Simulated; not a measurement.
# GaH5O3Si: trial inputs and their diagnosis

3 inputs were typed for GaH5O3Si. Each is run as it stands; the log then has to tell whether the result can be used.

Method: the settings change from run to run; program: unnamed code, Gaussian basis.

## (1) The geometry

An earlier PBE0-D4 in a triple-zeta def2 set relaxation fixed the geometry.

SMILES `[OH][Ga]([OH])[O][SiH3]`, 10 atoms, charge 0, spin multiplicity 1.

Atoms are counted from 1 here; the program's logs count them from 0.

Bond lengths: O1–Ga2 1.768 Å, O1–H6 0.960 Å, Ga2–O3 1.765 Å, Ga2–O4 1.779 Å, O3–H7 0.960 Å, O4–Si5 1.632 Å, Si5–H8 1.486 Å, Si5–H9 1.494 Å, Si5–H10 1.486 Å. Angles: Ga2–O1–H6 113.0°, O1–Ga2–O3 119.7°, O1–Ga2–O4 121.6°, O3–Ga2–O4 118.7°, Ga2–O3–H7 112.4°, Ga2–O4–Si5 136.7°, O4–Si5–H8 110.2°, O4–Si5–H9 110.7°, O4–Si5–H10 110.1°, H8–Si5–H9 108.3°, H8–Si5–H10 109.2°, H9–Si5–H10 108.3°.

## (2) Try 1

in.yaml

```yaml
crystal:
  periodic: [false, false, false]
  atoms:
    - {symbol: O, position_ang: [-1.608851, -1.669449, 0.473016]}
    - {symbol: Ga, position_ang: [0.025480, -1.348846, -0.120284]}
    - {symbol: O, position_ang: [1.053717, -2.692454, -0.621203]}
    - {symbol: O, position_ang: [0.671499, 0.305165, -0.225793]}
    - {symbol: Si, position_ang: [0.135993, 1.812124, 0.096903]}
    - {symbol: H, position_ang: [-2.081521, -0.870544, 0.718985]}
    - {symbol: H, position_ang: [1.916823, -2.400412, -0.924095]}
    - {symbol: H, position_ang: [0.148436, 2.635598, -1.139944]}
    - {symbol: H, position_ang: [-1.262693, 1.774600, 0.622056]}
    - {symbol: H, position_ang: [1.001116, 2.454207, 1.120340]}
basis:
  gaussian: {orbitals: STO-3G}
hamiltonian: {xc: {name: HF}, dispersion: d4}
accuracy: high
```

Launch:

```
$ dft run in.yaml --threads 4 --pin off --events-out ev --progress --plain --max-ram 10444MiB
```

Output:

```text
Functional definition: HF
  name "HF"
  cite "Fock, Z. Phys. 61, 126 (1930) doi:10.1007/BF01340294"
  parent pbe
  exchange = exact_x
  correlation = 0
890 factors; integrals over basis functions are off by at most 3.8e-8 eV
mean field evaluation 1: about -65601.9474 eV, gradient 3.4e1 eV
mean field evaluation 2: about -65602.0774 eV, gradient 3.4e1 eV
mean field evaluation 4: about -65606.2392 eV, gradient 1.9e0 eV
mean field evaluation 8: about -65606.2597 eV, gradient 2.0e-2 eV
mean field -65606.25656813 eV, -2410.9854593610 hartree, gradient 1.8e-8 eV, S^2 0.000000; 0 other end points of the search recorded, 0 dependent functions left out
reference -65606.25656813 eV, -2410.9854593610 hartree; 37, 37 occupied and 10, 10 virtual orbitals, 890 factors
Total energy: -65606.94975364 eV, -2411.0109334586 hartree
```

It took 0.2 s on 4 threads of Intel Xeon 6975P-C, shared host.

The program accepted this input and the run converged.

## (3) Try 2

in.yaml

```yaml
crystal:
  periodic: [false, false, false]
  atoms:
    - {symbol: O, position_ang: [-1.126195, -1.001670, 0.331111]}
    - {symbol: Ga, position_ang: [0.015288, -0.809308, -0.072171]}
    - {symbol: O, position_ang: [0.632230, -1.615473, -0.434842]}
    - {symbol: O, position_ang: [0.470049, 0.183099, -0.135476]}
    - {symbol: Si, position_ang: [0.081596, 1.268487, 0.058142]}
    - {symbol: H, position_ang: [-1.248912, -0.609381, 0.503289]}
    - {symbol: H, position_ang: [1.341776, -1.680288, -0.646867]}
    - {symbol: H, position_ang: [0.103905, 1.581359, -0.683966]}
    - {symbol: H, position_ang: [-0.757616, 1.064760, 0.373234]}
    - {symbol: H, position_ang: [0.700781, 1.717945, 0.784238]}
basis:
  gaussian: {orbitals: def2-mTZVP, point_charges: [{charge: -1.00, position_ang: [5.572, -0.966, -0.703]}]}
hamiltonian: {xc: {name: SVWN5}}
```

The command is unchanged.

Output:

```text
Functional definition: SVWN5
  name "SVWN5"
  cite "Dirac, Proc. Camb. Phil. Soc. 26, 376 (1930) doi:10.1017/S0305004100016108"
  cite "Slater, Phys. Rev. 81, 385 (1951) doi:10.1103/PhysRev.81.385"
  cite "Vosko, Wilk & Nusair, Can. J. Phys. 58, 1200 (1980) doi:10.1139/p80-159"
  exchange = slater_x
  correlation = vwn5_c
1265 factors; their error is unknown
mean field evaluation 1: about -66139.2158 eV, gradient 1.9e2 eV
mean field evaluation 2: about -65920.9447 eV, gradient 3.5e2 eV
mean field evaluation 4: about -66183.5848 eV, gradient 4.1e1 eV
mean field evaluation 8: about -66184.9855 eV, gradient 2.4e-1 eV
mean field evaluation 16: about -66184.9444 eV, gradient 1.1e-4 eV
mean field -66184.94443011 eV, -2432.2518460401 hartree, gradient 2.3e-5 eV, S^2 0.000000; 0 other end points of the search recorded, 0 dependent functions left out
reference -66184.94446779 eV, -2432.2518474248 hartree; 37, 37 occupied and 108, 108 virtual orbitals, 1265 factors
Total energy: -66184.94446779 eV, -2432.2518474248 hartree
```

Run time: 0.5 s. Hardware: 4 threads of Intel Xeon 6975P-C, shared host.

What is wrong: It ended without an error, which proves nothing about the input. The geometry is squeezed well below its size. The shortest distance is 0.45 Å (O1–H6), against 0.96 Å in the relaxed molecule. Its energy is no property of the relaxed molecule. Cure: use the relaxed coordinates, and remove the point charge.

## (4) Try 3

in.yaml

```yaml
crystal:
  periodic: [false, false, false]
  atoms:
    - {symbol: O, position_ang: [-1.608851, -1.669449, 0.473016]}
    - {symbol: Ga, position_ang: [0.025480, -1.348846, -0.120284]}
    - {symbol: O, position_ang: [1.053717, -2.692454, -0.621203]}
    - {symbol: O, position_ang: [0.671499, 0.305165, -0.225793]}
    - {symbol: Si, position_ang: [0.135993, 1.812124, 0.096903]}
    - {symbol: H, position_ang: [-2.081521, -0.870544, 0.718985]}
    - {symbol: H, position_ang: [1.916823, -2.400412, -0.924095]}
    - {symbol: H, position_ang: [0.148436, 2.635598, -1.139944]}
    - {symbol: H, position_ang: [-1.262693, 1.774600, 0.622056]}
    - {symbol: H, position_ang: [1.001116, 2.454207, 1.120340]}
basis:
  gaussian: {orbitals: 6-31G, final_grid: {core_spheres: 1, valence_spheres: 1, degree: 1}}
hamiltonian: {xc: {name: wB97M-V}}
scf: {lower_state_search: off}
output: {forces: true}
```

The command is unchanged.

Output (excerpt; [...] marks lines left out):

```text
Functional definition: wB97M-V
  name "wB97M-V"
  cite "Mardirossian & Head-Gordon, J. Chem. Phys. 144, 214110 (2016) doi:10.1063/1.4952647"
  cite "Becke, J. Chem. Phys. 107, 8554 (1997) doi:10.1063/1.475007"
  cite "Vydrov & Van Voorhis, J. Chem. Phys. 133, 244103 (2010) doi:10.1063/1.3521275"
  # Of w^i u^j: cxij and so on, Table III.
[...]
  gx(w, u) = 1 - cx + cx01*u + cx10*w
  gss(w, u) = css00 + css04*u^4 + css10*w + css20*w^2 + css43*w^4*u^3
  gos(w, u) = cos00 + cos10*w + (cos20 + cos21*u)*w^2 + (cos60 + cos61*u)*w^6
[...]
      + integral(e_c_pw_mod_opposite_spin*gos(b97_w_opposite, b97_u_opposite)) + vv10(b, c)
[...]
786 factors; integrals over basis functions are off by at most 3.1e-4 eV
307 factors; integrals over basis functions are off by at most 3.8e-6 eV
[...]
Atom 1 at     0.025480    -1.348846    -0.120284 Å, force    -3.964537    -9.312460    -0.864497 eV/Å
Atom 2 at     1.053717    -2.692454    -0.621203 Å, force     5.062028     2.467074    -1.145384 eV/Å
Atom 3 at     0.671499     0.305165    -0.225793 Å, force    -9.015313    10.109831     2.897544 eV/Å
Atom 4 at     0.135993     1.812124     0.096903 Å, force     6.608265    -1.423061    -1.694482 eV/Å
Atom 5 at    -2.081521    -0.870544     0.718985 Å, force     2.181390    -3.612202    -1.670235 eV/Å
Atom 6 at     1.916823    -2.400412    -0.924095 Å, force    -3.634649    -2.245826     1.500837 eV/Å
Atom 7 at     0.148436     2.635598    -1.139944 Å, force    -0.989576    -1.058758    -0.126623 eV/Å
Atom 8 at    -1.262693     1.774600     0.622056 Å, force     1.525012    -0.143939    -0.756694 eV/Å
Atom 9 at     1.001116     2.454207     1.120340 Å, force    -0.914594    -1.311527     1.030257 eV/Å
Dipole moment:     0.095264     0.720935     0.009635 e Å
Checks for a lower state left out: stability, starts, cluster_reference, orbital_swaps, neighbouring_geometries, increment
```

It took 13 s on 4 threads of Intel Xeon 6975P-C, shared host.

**Diagnosis.** It ended without an error, which proves nothing about the input. The integration grid is far too coarse. Its energy carries the error of the grid. Cure: drop final_grid and take the default grid.

## (5) How the tries ended

```tsv
try	level	ended	cause	time
1	HF/STO-3G	converged		0.2 s
2	SVWN5/def2-mTZVP	converged	the geometry is squeezed well below its size	0.5 s
3	wB97M-V/6-31G	converged	the integration grid is far too coarse	13 s
```

**Reading.** 3 converged. The dangerous case is the input that converges on a wrong geometry, charge, spin, basis or grid: often only a look at the input shows it.
